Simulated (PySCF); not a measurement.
# C18H15PS: NMR shifts

Wanted: NMR shifts for C18H15PS (`S=P(c1ccccc1)(c1ccccc1)c1ccccc1`).

Programs: PySCF 2.14.0, with routines of our own; each step states its level. All values are computed. Atoms count from 0.

**Measured values to compare with.**

From E. Pretsch, P. Bühlmann, M. Badertscher, Structure Determination of Organic Compounds, 4th ed., Springer 2009, for a solution: 13C shift of C2, C8, C14 against TMS 133.1 ppm; 13C shift of C3, C7, C9, C13, C15, C19 against TMS 132.3 ppm; 13C shift of C4, C6, C10, C12, C16, C18 against TMS 128.5 ppm; 13C shift of C5, C11, C17 against TMS 131.5 ppm.

How close the calculation comes is told below.

### 1 The starting structure

35 atoms, charge 0, multiplicity 1; geometry from: GFN2-xTB.

### 2 NMR shifts: GIAO KT3/pcSseg-1

Job settings and geometry (Å):

```
{"job": {"kind": "nmr", "xc": "KT3", "basis": "pcSseg-1", "pop": false}, "charge": 0, "multiplicity": 1}
S      0.184734    -0.146030     3.129380
P      0.070145    -0.055452     1.194559
C      1.173582    -1.225297     0.329264
C      1.937915    -0.858919    -0.770744
C      2.767222    -1.792305    -1.367071
C      2.831426    -3.084676    -0.872487
C      2.071069    -3.448649     0.228160
C      1.247617    -2.518568     0.833813
C     -1.592487    -0.416139     0.531650
C     -1.796830    -1.240065    -0.567322
C     -3.086165    -1.483898    -1.006321
C     -4.165187    -0.906518    -0.357008
C     -3.960651    -0.086981     0.742391
C     -2.675784     0.153267     1.191125
C      0.497887     1.578714     0.500919
C     -0.250343     2.186169    -0.498820
C      0.121455     3.434335    -0.966206
C      1.234881     4.071847    -0.443658
C      1.979093     3.466596     0.557330
C      1.607705     2.223862     1.034544
H      1.880335     0.148303    -1.159329
H      3.364202    -1.508145    -2.221345
H      3.476903    -3.809491    -1.345967
H      2.123851    -4.455132     0.615929
H      0.659145    -2.776369     1.704604
H     -0.952571    -1.683357    -1.076935
H     -3.247225    -2.127972    -1.858470
H     -5.168604    -1.097717    -0.707550
H     -4.801966     0.360125     1.251149
H     -2.494235     0.775915     2.057263
H     -1.114604     1.683353    -0.910123
H     -0.461516     3.909508    -1.741642
H      1.522204     5.043643    -0.817080
H      2.845533     3.964670     0.966765
H      2.164405     1.740909     1.826770
```

Method: GIAO KT3/pcSseg-1 NMR shielding, non-relativistic, gas phase.

On the command line:

```console
> OMP_NUM_THREADS=1 python large_run.py task.json out
```

One launch serves the whole session: the jobs run in the order shown.

Log:

```text
start: PBE on a coarse grid of 30322 points
cycle   1  E = -1432.8183306398  dE =  3.162e+00  |g| = 8.540e-01  |ddm| = 6.551e+00
cycle   2  E = -1432.5707972350  dE =  2.475e-01  |g| = 1.321e+00  |ddm| = 2.892e+00
cycle   3  E = -1432.9782093800  dE = -4.074e-01  |g| = 3.934e-01  |ddm| = 2.395e+00
cycle   4  E = -1433.0194460297  dE = -4.124e-02  |g| = 1.342e-01  |ddm| = 8.734e-01
cycle   5  E = -1433.0241745671  dE = -4.729e-03  |g| = 4.012e-02  |ddm| = 1.860e-01
cycle   6  E = -1433.0245740435  dE = -3.995e-04  |g| = 1.332e-02  |ddm| = 7.820e-02
cycle   7  E = -1433.0246166128  dE = -4.257e-05  |g| = 5.124e-03  |ddm| = 2.554e-02
final grid: 273902 points
cycle   8  E = -1451.3669919280  dE = -5.303e-02  |g| = 1.788e-01  |ddm| = 1.233e+00
cycle   9  E = -1451.3657920449  dE =  1.200e-03  |g| = 1.247e-01  |ddm| = 3.345e-01
cycle  10  E = -1451.3674597440  dE = -1.668e-03  |g| = 6.992e-02  |ddm| = 3.373e-01
cycle  11  E = -1451.3691515490  dE = -1.692e-03  |g| = 1.575e-02  |ddm| = 1.450e-01
cycle  12  E = -1451.3692238629  dE = -7.231e-05  |g| = 3.873e-03  |ddm| = 2.118e-02
cycle  13  E = -1451.3692281100  dE = -4.247e-06  |g| = 1.573e-03  |ddm| = 9.656e-03
cycle  14  E = -1451.3692294195  dE = -1.310e-06  |g| = 9.435e-04  |ddm| = 4.492e-03
cycle  15  E = -1451.3692282393  dE =  1.180e-06  |g| = 2.534e-04  |ddm| = 1.271e-03
cycle  16  E = -1451.3692283075  dE = -6.814e-08  |g| = 6.198e-05  |ddm| = 4.081e-04
converged SCF energy = -1451.3692283075

GIAO shielding tensors (ppm)
atom      isotropic    diamagn.    paramagn.     s11        s22        s33       span
  0 S      687.656    1063.198    -375.542    627.495    717.654    717.819     90.325
  1 P      305.902     970.801    -664.899    243.060    243.315    431.332    188.272
  2 C       53.297     269.791    -216.493    -26.659     22.945    163.606    190.266
  3 C       59.830     253.101    -193.272    -36.401     44.126    171.763    208.165
  4 C       64.416     252.268    -187.853    -33.525     54.476    172.296    205.820
  5 C       60.680     251.962    -191.282    -38.177     47.015    173.202    211.379
  6 C       61.990     252.456    -190.466    -38.443     51.468    172.945    211.389
  7 C       56.908     248.006    -191.098    -46.882     37.929    179.677    226.558
  8 C       53.336     269.794    -216.457    -26.612     22.991    163.629    190.241
  9 C       59.811     253.115    -193.304    -36.436     44.129    171.740    208.177
 10 C       64.429     252.250    -187.821    -33.464     54.446    172.305    205.769
 11 C       60.664     251.938    -191.273    -38.177     46.969    173.200    211.377
 12 C       61.952     252.486    -190.534    -38.538     51.491    172.903    211.441
 13 C       56.922     247.982    -191.059    -46.836     37.917    179.686    226.522
 14 C       53.311     269.749    -216.438    -26.637     22.959    163.612    190.249
 15 C       59.830     253.109    -193.279    -36.409     44.141    171.759    208.168
 16 C       64.423     252.250    -187.827    -33.488     54.461    172.295    205.783
 17 C       60.659     251.966    -191.307    -38.202     46.992    173.186    211.389
 18 C       61.964     252.457    -190.493    -38.506     51.481    172.916    211.422
 19 C       56.933     248.028    -191.094    -46.811     37.916    179.694    226.505
 20 H       25.169      36.944     -11.776     19.613     22.628     33.265     13.652
 21 H       24.647      31.540      -6.892     20.796     24.802     28.344      7.549
 22 H       24.381      28.219      -3.838     21.098     25.737     26.309      5.210
 23 H       24.208      29.173      -4.965     20.797     24.501     27.325      6.528
 24 H       23.408      33.973     -10.565     18.180     21.189     30.854     12.675
 25 H       25.164      36.942     -11.778     19.608     22.621     33.262     13.654
 26 H       24.647      31.527      -6.879     20.793     24.802     28.347      7.553
 27 H       24.381      28.207      -3.826     21.098     25.742     26.303      5.205
 28 H       24.202      29.175      -4.973     20.796     24.493     27.317      6.521
 29 H       23.411      33.970     -10.559     18.181     21.193     30.857     12.676
 30 H       25.167      36.943     -11.776     19.610     22.627     33.263     13.652
 31 H       24.648      31.533      -6.884     20.793     24.805     28.348      7.555
 32 H       24.380      28.216      -3.836     21.098     25.737     26.304      5.206
 33 H       24.203      29.179      -4.975     20.796     24.498     27.317      6.521
 34 H       23.413      33.979     -10.566     18.183     21.196     30.859     12.676
```

Wall time 47 s (1 thread of Arm Neoverse V1, shared host); peak memory 0.62 GiB.

The references, computed at this level on geometries of the same kind, shield at (ppm): 1H TMS 31.76, 13C TMS 184.7, 31P PH3 612.2. Their shielding less the atom's gives the shift. The references are single molecules in the gas phase, so shifts against H2O, NH3, PH3, H3PO4 or CFCl3 are not on the usual liquid scales and can be off by tens of ppm. Atoms listed in one row are averaged.

| atoms | environment | σ (ppm) | δ (ppm) | measured |
| --- | --- | --- | --- | --- |
| C2, C8, C14 | substituted aromatic carbon | 53.3 | 131.4 | 133.1 |
| C3, C7, C9, C13, C15, C19 | aromatic CH | 58.4 | 126.3 | 132.3 |
| C5, C11, C17 | aromatic CH | 60.7 | 124.1 | 131.5 |
| C4, C6, C10, C12, C16, C18 | aromatic CH | 63.2 | 121.5 | 128.5 |
| H20, H24, H25, H29, H30, H34 | hydrogen on an aromatic CH | 24.29 | 7.47 | – |
| H22, H27, H32 | hydrogen on an aromatic CH | 24.38 | 7.38 | – |
| H21, H23, H26, H28, H31, H33 | hydrogen on an aromatic CH | 24.43 | 7.33 | – |
| S0 | sulfur bonded to P | 688 | – | – |
| P1 | phosphorus bonded to 3 C, S | 305.9 | 306.3 | – |

Measured values: solution; E. Pretsch, P. Bühlmann, M. Badertscher, Structure Determination of Organic Compounds, 4th ed., Springer 2009, against TMS.

Ring of atoms C2, C3, C4, C5, C6, C7: NICS(0) -8.0, NICS(1) -10.4, NICS(1)zz -27.2 ppm (means of both faces).

### 3 Outcome

| quantity | value |
| --- | --- |
| 13C shifts against TMS (KT3/pcSseg-1, means over atoms taken as alike) | 131.4, 126.3, 124.1, 121.5 ppm |
| 1H shifts against TMS (KT3/pcSseg-1, means over atoms taken as alike) | 7.47, 7.38, 7.33 ppm |
| 31P shifts against PH3 (KT3/pcSseg-1) | 306.3 ppm |
| shieldings of S (KT3/pcSseg-1) | S0 687.7 ppm |
| measured, and computed on the same scale | C2 δ 133.1, 131.4; C3 δ 132.3, 126.3; C4 δ 128.5, 121.5; C5 δ 131.5, 124.1 ppm |

What this shows: 4 measured 13C shifts can be compared: mean absolute error 5.5 ppm, mean signed error -5.5 ppm. Vibration, temperature and solvent are missing from the calculation, and it holds one conformer, so part of the miss against the measured shifts is not the functional's. NICS(1)zz of -27 ppm above the planar ring from C2 marks a diatropic (aromatic) ring current.
